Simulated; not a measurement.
# Zr5TiC6: what a guessed cell relaxes into, part 3 of 3

The task: take a trial cell of Zr5TiC6 to zero force and stress.

DFT PBE, scalar-relativistic, plane waves, PAW.

## Step 4: Spin check on a coarse mesh

input.yaml reads:

```yaml
crystal:
  lattice:
    - [3.2981633615, 0.0, 0.0]
    - [0.0, 3.2981633615, 0.0]
    - [0.0, 0.0, 13.9434407221]
  atoms:
    - { symbol: Zr, position: [0.0, 0.0, 0.6604952792], spin: 1.0 }
    - { symbol: Zr, position: [0.0, 0.0, 0.3395047208], spin: 1.0 }
    - { symbol: Zr, position: [0.5, 0.5, 0.1697508166], spin: 1.0 }
    - { symbol: Zr, position: [0.0, 0.0, 0.0], spin: 1.0 }
    - { symbol: Zr, position: [0.5, 0.5, 0.8302491834], spin: 1.0 }
    - { symbol: Ti, position: [0.5, 0.5, 0.5], spin: 1.0 }
    - { symbol: C, position: [0.0, 0.0, 0.5] }
    - { symbol: C, position: [0.5, 0.5, 0.3414306523] }
    - { symbol: C, position: [0.0, 0.0, 0.1691036679] }
    - { symbol: C, position: [0.5, 0.5, 0.0] }
    - { symbol: C, position: [0.0, 0.0, 0.8308963321] }
    - { symbol: C, position: [0.5, 0.5, 0.6585693477] }
basis:
  ecutwfc: 420
kpoints:
  mp_grid: { grid: [6, 6, 2] }
hamiltonian:
  xc: pbe
scf:
  occupations: { method: gaussian, width: 0.1 }
  lower_state_search: "off"
output:
  forces: true
  stress: true
  eigenvalues: true
  populations: true
magnetization:
  spin_polarized: true
```

Run with:

```
$ dft run input.yaml --threads 1 --pin off --max-ram 2560MiB --backend cpu --events-out ev --progress --plain --runs-dir out
```

Standard output, cut to the lines that bear on the results:

```text
[...]
SCF converged after 17 iterations
Magnetization: 0.0000 μB (48.0000 up, 48.0000 down)
Absolute magnetization: 0.0000 μB (∫|ρ↑−ρ↓|, with the PAW one-centre terms)
Spin contamination: 0.0000 ħ² per cell (⟨S²⟩ above its minimum at these occupations)
[...]
Free energy (F): -24934.300959 eV
[...]
E sigma→0 (E₀):  -24934.298320 eV
Entropy (-TS):   -0.005278 eV (-0.440 meV/atom)
Fermi energy:    14.640427 eV
[...]
  site symbol       q [e]    m [muB]
     0     Zr     11.2605    -0.0000
     1     Zr     11.2605    -0.0000
     2     Zr     11.2361    -0.0000
     3     Zr     11.2325    -0.0000
     4     Zr     11.2361    -0.0000
     5     Ti     11.0588    -0.0000
     6      C      4.7777     0.0000
     7      C      4.7456     0.0000
     8      C      4.7266     0.0000
     9      C      4.7260     0.0000
    10      C      4.7266     0.0000
    11      C      4.7456     0.0000
  spilling = 0.002784 (of n_electrons = 96.000000)
```

Wall time 16 s (1 thread of AMD EPYC 9R45 (Zen 5), shared host); peak memory 0.65 GiB.

Site by site:

```csv
atom,Löwdin electrons
Zr1,11.26
Zr2,11.26
Zr3,11.24
Zr4,11.23
Zr5,11.24
Ti6,11.06
C7,4.78
C8,4.75
C9,4.73
C10,4.73
C11,4.73
C12,4.75
```

The Löwdin counts miss 0.27 of the 96 electrons, which the atomic orbitals do not span, so they are no charges.

The same cell is solved with trial moments on Ti and Zr. The largest site moment that stays is 0.00 μB and the cell's total 0.00 μB. The workflow keeps spin only above 0.25 μB on a site, so the next run goes without spin.

## Step 5: Full relaxation

The end of the coarse run is made exact in the group found at a tolerance of 0.06 Å and reduced to its primitive cell.

input.yaml reads:

```yaml
crystal:
  lattice:
    - [3.2981633615, 0.0, 0.0]
    - [0.0, 3.2981633615, 0.0]
    - [0.0, 0.0, 13.9434407221]
  atoms:
    - { symbol: Zr, position: [0.0, 0.0, 0.6604952792] }
    - { symbol: Zr, position: [0.0, 0.0, 0.3395047208] }
    - { symbol: Zr, position: [0.5, 0.5, 0.1697508166] }
    - { symbol: Zr, position: [0.0, 0.0, 0.0] }
    - { symbol: Zr, position: [0.5, 0.5, 0.8302491834] }
    - { symbol: Ti, position: [0.5, 0.5, 0.5] }
    - { symbol: C, position: [0.0, 0.0, 0.5] }
    - { symbol: C, position: [0.5, 0.5, 0.3414306523] }
    - { symbol: C, position: [0.0, 0.0, 0.1691036679] }
    - { symbol: C, position: [0.5, 0.5, 0.0] }
    - { symbol: C, position: [0.0, 0.0, 0.8308963321] }
    - { symbol: C, position: [0.5, 0.5, 0.6585693477] }
basis:
  ecutwfc: 420
kpoints:
  mp_grid: { grid: [12, 12, 4] }
hamiltonian:
  xc: pbe
scf:
  occupations: { method: gaussian, width: 0.1 }
output:
  forces: true
  stress: true
  eigenvalues: true
relax:
  adjacent_minimum: "off"
  f_tol: 0.01
  max_steps: 80
  cell: { stress_tol: 0.05 }
```

Run with:

```
$ dft run input.yaml --threads 1 --pin off --max-ram 2560MiB --backend cpu --events-out ev --progress --plain --runs-dir out
```

Standard output:

```text
Warning: RAYON_NUM_THREADS=1 ignored (pool sized by the plan → 1); use --threads N
[... 10 set-up lines as earlier in the session ...]
Crystal: 12 atoms, lattice volume = 151.675 Å³
Basis set: ecut = 420 eV, 2975 PW (Γ), exchange–correlation on 48×48×192 points (8 copies of the dense FFT grid, shifted against one another)
Bands: 60, of which v1, the nominal top of the filled ones, is band 48 counted from 1 (47 counted from 0)
[... 1 set-up line as earlier in the session ...]
Space group: P4/mmm (ITA 123), of the structure as read, at distance tolerance 5.3e-5 Å
k-points: 84 of 576
[... 10 set-up lines as earlier in the session ...]
SCF iter   1: F=—  HF=-24934.283979 eV  |F-HF|=—  |Δ(HF+E_count)|=         —  Δρ=3.58e-3  dr2=8.21e-2  ethr=1.77e-3  ⟨swp⟩=4.1  Hψ=18599  notcnv=0  defer=3
preconditioner: auto → Kerker (q_TF=auto, 2.528 Å⁻¹)  [metal: Δε(μ)=0.005 eV  Ē_g=15.281 eV  σ=0.100 eV  W_gap=0.03  n_scr=38 (ndim 8)  ℏωp=26.6 eV  f_vac=0.000  D(μ)=1.96/eV (n_scr^D=6)]
SCF iter   2: F=—  HF=-24934.278338 eV  |F-HF|=—  |Δ(HF+E_count)|=   5.64e-3  Δρ=1.91e-3  dr2=3.27e-2  ethr=8.55e-5  ⟨swp⟩=1.0  Hψ=5796  notcnv=0  defer=10
SCF iter   3: F=—  HF=-24934.275779 eV  |F-HF|=—  |Δ(HF+E_count)|=   2.56e-3  Δρ=3.65e-4  dr2=2.30e-3  ethr=3.41e-5  ⟨swp⟩=1.8  Hψ=4979  notcnv=0  defer=10
SCF iter   4: F=—  HF=-24934.275605 eV  |F-HF|=—  |Δ(HF+E_count)|=   1.74e-4  Δρ=1.68e-4  dr2=2.54e-4  ethr=2.39e-6  ⟨swp⟩=1.9  Hψ=5126  notcnv=0  defer=10
SCF iter   5: F=—  HF=-24934.275585 eV  |F-HF|=—  |Δ(HF+E_count)|=   2.01e-5  Δρ=5.56e-5  dr2=5.18e-5  ethr=2.65e-7  ⟨swp⟩=1.9  Hψ=4868  notcnv=0  defer=10
SCF iter   6: F=—  HF=-24934.275547 eV  |F-HF|=—  |Δ(HF+E_count)|=   3.85e-5  Δρ=2.05e-5  dr2=5.24e-6  ethr=5.40e-8  ⟨swp⟩=1.6  Hψ=4879  notcnv=0  defer=12
SCF iter   7: F=—  HF=-24934.275546 eV  |F-HF|=—  |Δ(HF+E_count)|=   3.45e-7  Δρ=9.32e-6  dr2=3.86e-7  ethr=5.46e-9  ⟨swp⟩=2.0  Hψ=5320  notcnv=0  defer=12
SCF iter   8: F=-24934.275546 eV  HF=-24934.275546 eV  |F-HF|=1.42e-8  |Δ(HF+E_count)|=   5.16e-8  Δρ=1.77e-6  dr2=1.76e-8  ethr=1.04e-10  ⟨swp⟩=9.0  Hψ=17836  notcnv=0
SCF 1 converged in 8 iterations: F = -24934.275546 eV  dr2 = 1.76e-8
relax step   1: F+E_penalty+E_count = -24934.27554619 eV  Δ(F+E_penalty+E_count) = +0.000e0 eV  max|allowed force component| = 2.369e-2 eV/Å  Δτ_max = 0.0000 Å  P = -0.137 GPa  Ω = 151.675 Å³  (8 SCF iters, dr2 threshold 1.00e-7 eV, accepted)
Crystal: 12 atoms, lattice volume = 151.483 Å³
[... 2 set-up lines as earlier in the session ...]
iter 1 solved again at ethr=1.90e-6 eV; its pass at ethr=3.10e-3 eV (dr2=1.83e-3 eV) is discarded
SCF iter   1: F=—  HF=-24934.276051 eV  |F-HF|=—  |Δ(HF+E_count)|=         —  Δρ=4.04e-4  dr2=1.73e-3  ethr=1.90e-6  ⟨swp⟩=1.3  Hψ=17337  notcnv=0
preconditioner: auto → Kerker (q_TF=auto, 2.529 Å⁻¹)  [metal: Δε(μ)=0.005 eV  Ē_g=15.314 eV  σ=0.100 eV  W_gap=0.03  n_scr=38 (ndim 8)  ℏωp=26.6 eV  f_vac=0.000  D(μ)=2.11/eV (n_scr^D=6)]
SCF iter   2: F=—  HF=-24934.275982 eV  |F-HF|=—  |Δ(HF+E_count)|=   6.87e-5  Δρ=2.19e-4  dr2=8.73e-4  ethr=1.81e-6  ⟨swp⟩=1.0  Hψ=5040  notcnv=0
SCF iter   3: F=—  HF=-24934.275931 eV  |F-HF|=—  |Δ(HF+E_count)|=   5.10e-5  Δρ=4.90e-5  dr2=7.23e-5  ethr=9.09e-7  ⟨swp⟩=1.1  Hψ=5048  notcnv=0
SCF iter   4: F=—  HF=-24934.275887 eV  |F-HF|=—  |Δ(HF+E_count)|=   4.38e-5  Δρ=2.31e-5  dr2=6.13e-6  ethr=7.53e-8  ⟨swp⟩=1.8  Hψ=5220  notcnv=0
SCF iter   5: F=—  HF=-24934.275887 eV  |F-HF|=—  |Δ(HF+E_count)|=   4.60e-7  Δρ=1.28e-5  dr2=3.55e-7  ethr=6.39e-9  ⟨swp⟩=2.0  Hψ=6394  notcnv=0
SCF iter   6: F=-24934.275887 eV  HF=-24934.275887 eV  |F-HF|=5.37e-9  |Δ(HF+E_count)|=   6.95e-8  Δρ=2.04e-6  dr2=1.00e-8  ethr=1.32e-10  ⟨swp⟩=6.1  Hψ=17298  notcnv=0
SCF 2 converged in 6 iterations: F = -24934.275887 eV  dr2 = 1.00e-8
relax step   2: F+E_penalty+E_count = -24934.27588655 eV  Δ(F+E_penalty+E_count) = -3.404e-4 eV  max|allowed force component| = 1.603e-2 eV/Å  Δτ_max = 0.0024 Å  P = +0.144 GPa  Ω = 151.483 Å³  energy of the carried Pulay correction = +2.439e-4 eV  (6 SCF iters, dr2 threshold 1.27e-7 eV, accepted)
Crystal: 12 atoms, lattice volume = 151.569 Å³
iter 1 solved again at ethr=2.07e-7 eV; its pass at ethr=3.10e-3 eV (dr2=1.98e-4 eV) is discarded
SCF iter   1: F=—  HF=-24934.275889 eV  |F-HF|=—  |Δ(HF+E_count)|=         —  Δρ=1.47e-4  dr2=1.85e-4  ethr=2.07e-7  ⟨swp⟩=1.5  Hψ=17413  notcnv=0
preconditioner: auto → Kerker (q_TF=auto, 2.528 Å⁻¹)  [metal: Δε(μ)=0.014 eV  Ē_g=15.314 eV  σ=0.100 eV  W_gap=0.08  n_scr=38 (ndim 8)  ℏωp=26.6 eV  f_vac=0.000  D(μ)=2.11/eV (n_scr^D=6)]
SCF iter   2: F=—  HF=-24934.275884 eV  |F-HF|=—  |Δ(HF+E_count)|=   5.12e-6  Δρ=7.36e-5  dr2=8.93e-5  ethr=1.92e-7  ⟨swp⟩=1.0  Hψ=5040  notcnv=0
SCF iter   3: F=—  HF=-24934.275844 eV  |F-HF|=—  |Δ(HF+E_count)|=   3.96e-5  Δρ=1.63e-5  dr2=1.01e-5  ethr=9.30e-8  ⟨swp⟩=1.1  Hψ=5051  notcnv=0
SCF iter   4: F=—  HF=-24934.275838 eV  |F-HF|=—  |Δ(HF+E_count)|=   6.31e-6  Δρ=8.29e-6  dr2=5.40e-7  ethr=1.05e-8  ⟨swp⟩=1.7  Hψ=5191  notcnv=0
iter 5 did not close the SCF: its close was put off for the readings that it lacked (scf_convergence_deferred on its scf_iter line)
SCF iter   5: F=-24934.275838 eV  HF=-24934.275838 eV  |F-HF|=3.32e-8  |Δ(HF+E_count)|=   5.02e-8  Δρ=3.78e-6  dr2=4.27e-8  ethr=5.63e-10  ⟨swp⟩=2.0  Hψ=6694  notcnv=0
SCF iter   6: F=-24934.275838 eV  HF=-24934.275838 eV  |F-HF|=1.32e-9  |Δ(HF+E_count)|=   6.46e-9  Δρ=6.65e-7  dr2=1.84e-9  ethr=4.45e-11  ⟨swp⟩=2.2  Hψ=15610  notcnv=0
SCF 3 converged in 6 iterations: F = -24934.275838 eV  dr2 = 1.84e-9
relax step   3: F+E_penalty+E_count = -24934.27583786 eV  Δ(F+E_penalty+E_count) = +4.869e-5 eV  max|allowed force component| = 3.212e-3 eV/Å  Δτ_max = 0.0008 Å  P = +0.014 GPa  Ω = 151.569 Å³  energy of the carried Pulay correction = +1.343e-4 eV  (6 SCF iters, dr2 threshold 8.08e-8 eV, accepted)
[... 1 set-up line as earlier in the session ...]
iter 1 solved again at ethr=1.78e-8 eV; its pass at ethr=3.10e-3 eV (dr2=1.71e-5 eV) is discarded
SCF iter   1: F=—  HF=-24934.275736 eV  |F-HF|=—  |Δ(HF+E_count)|=         —  Δρ=4.00e-6  dr2=6.92e-9  ethr=1.78e-8  ⟨swp⟩=3.2  Hψ=32546  notcnv=0
preconditioner: auto → Kerker (q_TF=auto, 2.528 Å⁻¹)  [metal: Δε(μ)=0.012 eV  Ē_g=15.310 eV  σ=0.100 eV  W_gap=0.07  n_scr=38 (ndim 8)  ℏωp=26.6 eV  f_vac=0.000  D(μ)=2.11/eV (n_scr^D=6)]
SCF iter   2: F=—  HF=-24934.275702 eV  |F-HF|=—  |Δ(HF+E_count)|=   3.45e-5  Δρ=2.04e-6  dr2=3.46e-9  ethr=7.21e-12  ⟨swp⟩=3.0  Hψ=12376  notcnv=0
SCF iter   3: F=—  HF=-24934.275702 eV  |F-HF|=—  |Δ(HF+E_count)|=   1.12e-9  Δρ=1.34e-6  dr2=1.78e-9  ethr=3.60e-12  ⟨swp⟩=1.0  Hψ=5040  notcnv=0
SCF iter   4: F=—  HF=-24934.275702 eV  |F-HF|=—  |Δ(HF+E_count)|=  8.40e-10  Δρ=1.18e-7  dr2=1.42e-10  ethr=1.85e-12  ⟨swp⟩=2.3  Hψ=6391  notcnv=0
iter 5 did not close the SCF: its close was put off for the readings that it lacked (scf_convergence_deferred on its scf_iter line)
SCF iter   5: F=-24934.275702 eV  HF=-24934.275702 eV  |F-HF|=1.46e-11  |Δ(HF+E_count)|=  1.46e-11  Δρ=5.92e-8  dr2=2.28e-11  ethr=1.00e-12  ⟨swp⟩=1.0  Hψ=5040  notcnv=0
iter 6 did not close the SCF: its close was put off for the readings that it lacked (scf_convergence_deferred on its scf_iter line)
SCF iter   6: F=-24934.275702 eV  HF=-24934.275702 eV  |F-HF|=0.00e0  |Δ(HF+E_count)|=  7.28e-12  Δρ=2.49e-8  dr2=2.46e-12  ethr=1.00e-12  ⟨swp⟩=1.0  Hψ=5040  notcnv=0
iter 7 did not close the SCF: its close was put off for the readings that it lacked (scf_convergence_deferred on its scf_iter line)
SCF iter   7: F=-24934.275702 eV  HF=-24934.275702 eV  |F-HF|=3.64e-12  |Δ(HF+E_count)|=  3.64e-12  Δρ=1.40e-8  dr2=7.24e-13  ethr=1.00e-12  ⟨swp⟩=1.0  Hψ=5040  notcnv=0
iter 8 did not close the SCF: its close was put off for the readings that it lacked (scf_convergence_deferred on its scf_iter line)
SCF iter   8: F=-24934.275702 eV  HF=-24934.275702 eV  |F-HF|=0.00e0  |Δ(HF+E_count)|=  3.64e-12  Δρ=6.72e-9  dr2=7.98e-14  ethr=1.00e-12  ⟨swp⟩=1.0  Hψ=5040  notcnv=0
SCF iter   9: F=-24934.275702 eV  HF=-24934.275702 eV  |F-HF|=3.64e-12  |Δ(HF+E_count)|=  3.64e-12  Δρ=3.02e-9  dr2=1.95e-14  ethr=1.00e-12  ⟨swp⟩=2.0  Hψ=10740  notcnv=0
SCF 4 converged in 9 iterations: F = -24934.275702 eV  dr2 = 1.95e-14
relax step   4: F+E_penalty+E_count = -24934.27570199 eV  Δ(F+E_penalty+E_count) = +1.359e-4 eV  max|allowed force component| = 3.223e-3 eV/Å  Δτ_max = 0.0000 Å  P = +0.013 GPa  Ω = 151.569 Å³  stress off target by 1.92e-2 GPa  SCF on the basis re-selected at this cell (its energy is not comparable with the rows above)  (9 SCF iters)
basis re-selected at this cell: Δ(F+E_penalty+E_count) = +1.359e-4 eV, ΔP = -0.001 GPa vs the last step (what re-selecting the basis moved, of the pressure what is left beyond the Pulay correction that the steps carried, after the strain that the cell walked since its last selection, with what the two solves' SCF thresholds leave and, on support functions, any second-order correction that the steps lacked; it is no measure of the basis error at this ecutwfc). This SCF's stress stands 1.92e-2 GPa from its target on what of the cell is left free (relax.cell.stress_tol is 5.00e-2 GPa) and its largest allowed force component is 3.22e-3 eV/Å (relax.f_tol is 1.00e-2 eV/Å): within both
SCF converged after 9 iterations
Free energy (F): -24934.275702 eV
Harris-Foulkes:  -24934.275702 eV  (|F-HF|=3.64e-12)
Internal energy: -24934.265140 eV  (E = F + TS)
E sigma→0 (E₀):  -24934.270421 eV
Entropy (-TS):   -0.010562 eV (-0.880 meV/atom)
Fermi energy:    14.699555 eV
--- Per-component energies (eV) ---
  E_band       = -370.266493
  E_kinetic    = 2472.565121
  E_local      = -3845.566055  (includes V_loc(G=0)·N_el)
  E_nonlocal   = 554.246859
  E_hartree    = 1248.518638
  E_xc         = -1203.791886
  E_vxc        = -1446.896088  (∫ρ·V_xc dr)
  E_paw        = -16404.857479  (= ΣΔE_a)
  E_vpaw       = -601.653905  (= ΣTr[D̂ρ^β])
  E_aug_tail   = 0.000299  (compensation charges beyond the density's cutoff)
  E_ewald      = -7755.380637
  E_smearing   = -0.010562  (= −TS)
  E_closure    = 0.000000  (closes the sum)
  Σ components = -24934.275702   (vs F -24934.275702, Δ=0.00e0)
--- Forces (eV/Å), atoms counted from 1 ---
  atom   1  Zr     0.00000000     0.00000000     0.00151455
  atom   2  Zr     0.00000000     0.00000000    -0.00151455
  atom   3  Zr     0.00000000     0.00000000     0.00146019
  atom   4  Zr    -0.00000000     0.00000000     0.00000000
  atom   5  Zr     0.00000000     0.00000000    -0.00146019
  atom   6  Ti     0.00000000    -0.00000000     0.00000000
  atom   7  C     -0.00000000    -0.00000000     0.00000000
  atom   8  C      0.00000000     0.00000000    -0.00322298
  atom   9  C      0.00000000     0.00000000     0.00174030
  atom  10  C      0.00000000     0.00000000     0.00000000
  atom  11  C      0.00000000     0.00000000    -0.00174030
  atom  12  C      0.00000000     0.00000000     0.00322298
  max |Σ_I F_I| component: 4.34e-19 eV/Å
--- Stress (GPa, compression-positive) ---
        0.010053       0.000000       0.000000
        0.000000       0.010053       0.000000
        0.000000       0.000000       0.019197
  P = ⅓ Tr σ = 0.0131 GPa (0.131 kbar)
--- Band table (eV; the first three rows and the last of 84) ---
  k-point 0: bands = ["-42.2679", "-33.3855", "-33.3549", "-33.2882", "-33.2394", "-33.2355", "-18.4784", "-18.4784", "-18.4512", "-11.8117", "-11.6778", "-11.4623", "-11.3575", "-11.3575", "-11.3013", "-11.2963", "-11.2963", "-11.1969", "-11.1969", "-11.1564", "-11.1363", "-11.1363", "-11.1053", "-11.1053", "3.2486", "3.9691", "3.9824", "4.5207", "4.6210", "4.9005", "11.3540", "11.4079", "12.3766", "12.4239", "12.4735", "12.9468", "13.4389", "13.5358", "14.1570", "14.1570", "14.2999", "14.2999", "14.4851", "14.4851", "14.5314", "14.5314", "14.7478", "14.7478", "14.7822", "14.8068", "15.6823", "15.6860", "15.6860", "15.6877", "15.6877", "15.6927", "16.2422", "17.0426", "17.5857", "17.5857"]
  k-point 1: bands = ["-42.2679", "-33.3855", "-33.3548", "-33.2882", "-33.2394", "-33.2356", "-18.4784", "-18.4784", "-18.4512", "-11.8132", "-11.6726", "-11.4716", "-11.3575", "-11.3575", "-11.2963", "-11.2963", "-11.2923", "-11.1970", "-11.1970", "-11.1597", "-11.1362", "-11.1362", "-11.1053", "-11.1053", "3.2995", "3.6973", "4.2537", "4.5353", "4.5875", "4.8703", "11.2591", "11.6774", "11.7890", "12.3385", "12.9768", "13.2169", "13.2631", "13.7682", "14.1401", "14.1401", "14.2745", "14.2745", "14.4362", "14.5199", "14.5199", "14.6160", "14.6160", "14.7434", "14.7434", "15.1027", "15.1341", "15.2652", "15.2652", "15.6136", "16.1700", "16.1700", "16.2422", "17.2939", "17.2939", "17.5395"]
  k-point 2: bands = ["-42.2679", "-33.3855", "-33.3548", "-33.2882", "-33.2393", "-33.2356", "-18.4784", "-18.4784", "-18.4512", "-11.8147", "-11.6673", "-11.4806", "-11.3575", "-11.3575", "-11.2962", "-11.2962", "-11.2835", "-11.1970", "-11.1970", "-11.1633", "-11.1361", "-11.1361", "-11.1053", "-11.1053", "3.4099", "3.5063", "4.4386", "4.5037", "4.5537", "4.8327", "11.3448", "11.4420", "11.9939", "12.0874", "13.0330", "13.1446", "14.0702", "14.0941", "14.1034", "14.1257", "14.1257", "14.1975", "14.2559", "14.2559", "14.5649", "14.5649", "14.6526", "14.6526", "14.8638", "14.8638", "14.9781", "14.9781", "15.4095", "15.4305", "16.2423", "16.5624", "16.5624", "16.9133", "16.9133", "17.6793"]
  k-point 83: bands = ["-42.2501", "-33.2685", "-33.2685", "-33.2402", "-33.1753", "-33.1751", "-18.5766", "-18.5766", "-18.4276", "-11.8245", "-11.8245", "-11.7317", "-11.7317", "-11.5946", "-11.5946", "-11.4954", "-11.4954", "-11.4323", "-11.4323", "-11.4242", "-11.4134", "-11.4017", "-11.3554", "-11.3381", "4.6043", "4.6186", "4.6220", "4.8051", "5.0831", "5.5491", "11.5482", "11.5482", "12.0216", "12.0235", "12.4228", "12.4228", "12.4796", "12.4796", "12.6173", "12.6173", "12.7096", "12.7096", "12.8179", "12.8179", "13.7234", "13.7604", "13.8964", "14.0508", "15.3100", "15.3100", "15.3442", "15.3442", "17.3188", "17.5187", "17.5187", "17.9970", "18.0695", "18.1332", "18.1332", "19.2638"]
--- Relaxed structure (3 steps of the walk, 3 accepted, 1 SCFs on fresh bases) ---
  F+E_penalty+E_count = -24934.27570199 eV   max|allowed force component| = 3.223e-3 eV/Å   (the final SCF, on the basis selected at the relaxed cell)
  cell:  # Å, volume = 151.5690 Å³
    - [3.297845743102746, 0.0, 0.0]
    - [0.0, 3.297845743102746, 0.0]
    - [0.0, 0.0, 13.936372978422066]
  atoms:
    - { symbol: Zr, position: [-3.8076337054369926e-37, 7.246978347321577e-38, 0.6606022111667114] }
    - { symbol: Zr, position: [-3.8076337054369926e-37, 3.68289063552408e-38, 0.3393977888332886] }
    - { symbol: Zr, position: [0.5, 0.5, 0.1696952094397815] }
    - { symbol: Zr, position: [3.3205417181580015e-37, -2.7324672457114146e-38, -1.2959524530735941e-21] }
    - { symbol: Zr, position: [0.5, 0.5, 0.8303047905602184] }
    - { symbol: Ti, position: [0.5, 0.5, 0.5] }
    - { symbol: C, position: [-2.435459936394956e-38, 1.1880292372658326e-39, 0.5] }
    - { symbol: C, position: [0.5, 0.5, 0.34129683358040863] }
    - { symbol: C, position: [1.4672161080233028e-37, -2.1978540889417896e-38, 0.1691824757123869] }
    - { symbol: C, position: [0.5, 0.5, -1.2959524530735941e-21] }
    - { symbol: C, position: [1.3246525995514029e-37, -1.3424730381103908e-37, 0.8308175242876132] }
    - { symbol: C, position: [0.5, 0.5, 0.6587031664195914] }
```

Wall time 71 s (1 thread of AMD EPYC 9R45 (Zen 5), shared host); peak memory 0.85 GiB.

Step by step:

```
step  E - E(step 1) (eV/cell)  largest force component (eV/Å)  pressure (GPa)  volume (Å³)
   1                   0.0000                          0.0237           -0.14       151.68
   2                  -0.0003                          0.0160            0.14       151.48
   3                  -0.0003                          0.0032            0.01       151.57
   4                  -0.0002                          0.0032            0.01       151.57
```

Step 1 is the start. Step 4 repeats the geometry before it on a plane-wave basis chosen anew for that cell, so its energy need not be comparable with the rows above.

|  | before | after | change |
| --- | --- | --- | --- |
| a (Å) | 3.298 | 3.298 | 0.0 % |
| b (Å) | 3.298 | 3.298 | 0.0 % |
| c (Å) | 13.943 | 13.936 | -0.1 % |
| volume (Å³/atom) | 12.64 | 12.63 | -0.1 % |
| shortest distance (Å) | 2.211 | 2.212 | 0.0 % |
| space group (0.01 Å) | P4/mmm | P4/mmm | same |

The run keeps the 16 symmetry operations of the start, so it could not have lowered the symmetry.

## Step 6: Summary of results

This closing draws on all 3 parts. Changes of volume or cell count from the first structure of part 1.

| quantity | value |
| --- | --- |
| symmetry at the end (tolerance 0.05 Å) | space group P4/mmm (No. 123) |
| conventional cell | a = 3.298 Å, b = 3.298 Å, c = 13.936 Å, α = 90.00°, β = 90.00°, γ = 90.00° |
| volume | 12.63 Å³/atom |
| energy over the elements | -0.81 eV/atom |
| gap on the mesh | none (metal) |

**Reading.** The space group P4/mmm (No. 123) is kept, and the volume per atom shrinks by 13.7 % from the first guess. A negative formation energy is needed for stability but isn't enough; other structures and compounds were not set against it here. No finished test with a distortion of lower symmetry is shown, so the end may be a saddle point. Other magnetic orders were not searched.
